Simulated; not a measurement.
# KBr (Fm-3m): relaxation of cell and ions in Python

Wanted for KBr (Fm-3m): a relaxation of cell and ions.

Computed with an electronic-structure code, driven from Python. Level of theory: DFT PBE, plane waves, PAW.

## Step 1: Starting point

Symmetry: Fm-3m, No. 225, cubic system. The conventional cell has a = 6.600 Å, b = 6.600 Å, c = 6.600 Å, α = 90.00°, β = 90.00°, γ = 90.00°. K (site symmetry m-3m) has 6 Br at 3.30 Å as nearest neighbours. Br (site symmetry m-3m) is surrounded by 6 K at 3.30 Å.

The script holds or builds the structure itself.

## Step 2: Script

run_vcrelax.py reads:

```python
import warnings

import dft as az
from ase.data import atomic_numbers
import numpy as np
import spglib

ECUT = 470
XC = "pbe"
KGRID = (6, 6, 6)

def edges_and_angles(cell):
    cell = np.asarray(cell)
    a, b, c = np.linalg.norm(cell, axis=1)
    cosines = cell[1] @ cell[2] / (b * c), cell[0] @ cell[2] / (a * c), cell[0] @ cell[1] / (a * b)
    return (a, b, c, *np.degrees(np.arccos(cosines)))

warnings.simplefilter("ignore", az.DeckWarning)

lattice = az.Lattice.of(
    (0.0, 3.3, 3.3),
    (3.3, 0.0, 3.3),
    (3.3, 3.3, 0.0),
)
sites = [
    ("K", (0.0, 0.0, 0.0)),
    ("Br", (0.5, 0.5, 0.5)),
]
xtal = az.Crystal(lattice=lattice)
for symbol, position in sites:
    xtal = xtal.atom(symbol, position)

setup = xtal.calculation()
setup = setup.occupations(az.OccupationsMethod.FIXED)
setup = setup.basis(ECUT)
setup = setup.functional(XC).kpoints(*KGRID)
setup = setup.relax(pressure=10)
steps = []


def collect(event):
    if event["event"] == "relax_step":
        steps.append(event["data"])


out = setup.session().plan().execute(on_event=collect)
r = out.report
print("step   energy (eV)     max comp. (eV/A)   P (GPa)  SCF")
for s in steps:
    print(f"{s['step']:4d} {s['lagrangian_ev']:15.5f} {s['allowed_force_max_ev_ang']:12.4f} {s['pressure_gpa']:10.3f} {s['n_scf']:5d}")

first, last = steps[0], steps[-1]
symbols = [site.symbol for site in out.lattice.sites]
print(f"energy gained {first['lagrangian_ev'] - last['lagrangian_ev']:.4f} eV in {len(steps) - 1} steps")
for label, vectors in (("before", first["cell_ang"]), ("after", out.lattice.cell_ang)):
    print(label, "a b c (A) {:.4f} {:.4f} {:.4f}  angles {:.2f} {:.2f} {:.2f}".format(*edges_and_angles(vectors)), f" V = {abs(np.linalg.det(vectors)):.3f} A^3")
print("final stress xx yy zz (GPa, compression positive):", np.round(np.diag(r["stress_gpa"]), 3) + 0.0)

fractions = [site.position_frac for site in out.lattice.sites]
numbers = [atomic_numbers[s] for s in symbols]
for tolerance in (1e-3, 1e-2, 1e-1):
    print(f"space group at {tolerance} A:", spglib.get_spacegroup((out.lattice.cell_ang, fractions, numbers), symprec=tolerance))

change = np.array(last["positions_ang"]) @ np.linalg.inv(last["cell_ang"]) - np.array(first["positions_ang"]) @ np.linalg.inv(first["cell_ang"])
moved = np.linalg.norm(change @ np.array(last["cell_ang"]), axis=1)
print("displacement within the cell, strain taken out (A):", " ".join(f"{s}:{d:.3f}" for s, d in zip(symbols, moved)))

n_atoms = len(r["lattice"]["sites"])
print("F =", round(r["free_energy_ev"], 4), "eV for", n_atoms, "atoms")
print("E(sigma -> 0) =", round(r["energy_sigma0_ev"], 4), "eV, TS =", round(r["entropy_ts_ev"], 5), "eV")
print("closed by", r["closed_by"], "after", r["n_iterations"], "iterations")
```

## Step 3: The input behind the calls

The engine receives this input:

```yaml
crystal:
  lattice:
    - [0.0, 3.3, 3.3]
    - [3.3, 0.0, 3.3]
    - [3.3, 3.3, 0.0]
  atoms:
    - { symbol: K, position: [0.0, 0.0, 0.0] }
    - { symbol: Br, position: [0.5, 0.5, 0.5] }
basis:
  ecutwfc: 470.0
kpoints:
  mp_grid:
    grid: [6, 6, 6]
hamiltonian:
  xc: pbe
scf:
  occupations:
    method: fixed
relax:
  cell:
    p_target: 10.0
```

## Step 4: The run

Started as:

```bash
> python run_vcrelax.py
```

Output:

```text
step   energy (eV)     max comp. (eV/A)   P (GPa)  SCF
   1     -4324.49703       0.0000      0.717     6
   2     -4324.35582       0.0000      4.283     6
   3     -4323.92749       0.0000     11.522     6
   4     -4324.04420       0.0000      9.657     5
   5     -4324.02371       0.0000      9.988     3
   6     -4324.02338       0.0000      9.981     5
energy gained -0.4737 eV in 5 steps
before a b c (A) 4.6669 4.6669 4.6669  angles 60.00 60.00 60.00  V = 71.874 A^3
after a b c (A) 4.2442 4.2442 4.2442  angles 60.00 60.00 60.00  V = 54.060 A^3
final stress xx yy zz (GPa, compression positive): [9.981 9.981 9.981]
space group at 0.001 A: Fm-3m (225)
space group at 0.01 A: Fm-3m (225)
space group at 0.1 A: Fm-3m (225)
displacement within the cell, strain taken out (A): K:0.000 Br:0.000
F = -4324.0234 eV for 2 atoms
E(sigma -> 0) = -4324.0234 eV, TS = 0.0 eV
closed by deck_thresholds after 5 iterations
```

Run time: 5 s. Hardware: 1 thread of Arm Neoverse V2, shared host; peak memory 0.39 GiB.

Lines on the test bed's own set-up are left out of the output.

## Step 5: Size and end state of the run

The report of the run holds:

```
                                                                  item        value
                                                     SCF cycles in all           31
                                                       k-points solved           16
                                                           plane waves         1243
                                                                 bands           12
                                                     valence electrons           16
                                                      free energy (eV)  -4324.02338
                                                      Fermi level (eV)        3.410
lowest empty less highest filled level on the mesh, by band count (eV)        5.332
                              pressure (GPa; positive when compressed)         9.98
```

## Step 6: The relaxation, step by step

Step by step:

```csv
step,energy from step 1 (eV/cell),largest force component (eV/Å),pressure (GPa),volume (Å³)
1,0.0000,0.0000,0.72,71.87
2,0.1412,0.0000,4.28,61.87
3,0.5695,0.0000,11.52,52.62
4,0.4528,0.0000,9.66,54.39
5,0.4733,0.0000,9.99,54.06
6,0.4737,0.0000,9.98,54.06
```

Step 1 is the start. Step 6 repeats the geometry before it on a plane-wave basis chosen anew for that cell, so its energy need not be comparable with the rows above.

Lengths and angles in the start's conventional setting:

«Before» is this run's own start.

|  | before | after | change |
| --- | --- | --- | --- |
| a (Å) | 6.600 | 6.002 | -9.1 % |
| b (Å) | 6.600 | 6.002 | -9.1 % |
| c (Å) | 6.600 | 6.002 | -9.1 % |
| volume (Å³/atom) | 35.94 | 27.03 | -24.8 % |
| shortest distance (Å) | 3.300 | 3.001 | -9.1 % |
| space group (0.01 Å) | Fm-3m | Fm-3m | same |

The run keeps the 48 symmetry operations of the start, so it could not have lowered the symmetry.

Under a set pressure the enthalpy E + pV is minimised, so E itself may rise.

## Step 7: What came out

| quantity | value |
| --- | --- |
| free energy | -4324.0234 eV (-2162.0117 eV/atom) |
| moves of the relaxation | 4 |
| last largest force component | 0.0000 eV/Å |
| relaxed conventional cell | a = 6.002 Å, b = 6.002 Å, c = 6.002 Å, α = 90.00°, β = 90.00°, γ = 90.00° |
| space group at the end | Fm-3m |

Over 4 moves the cell shrank by 24.8 % in volume under the 10 GPa asked, and the space group stayed Fm-3m. Forces vanish by symmetry, so the ions can't move, and the end may be a saddle. Part of the cell is held or a pressure is applied, so the end point needn't be the zero-pressure lattice. At a fixed pressure a relaxation lowers the enthalpy F + PV, while F alone can rise. Energies along a relaxation are free energies. Rows at an unchanged volume are solved on a plane-wave basis chosen afresh for that cell, so the energy jumps there and such rows are no steps of the walk. Edges and angles that the script prints are those of the cell as typed, here a primitive one. Symmetry holds the cell in this phase, whether or not it is the stable one at this pressure.
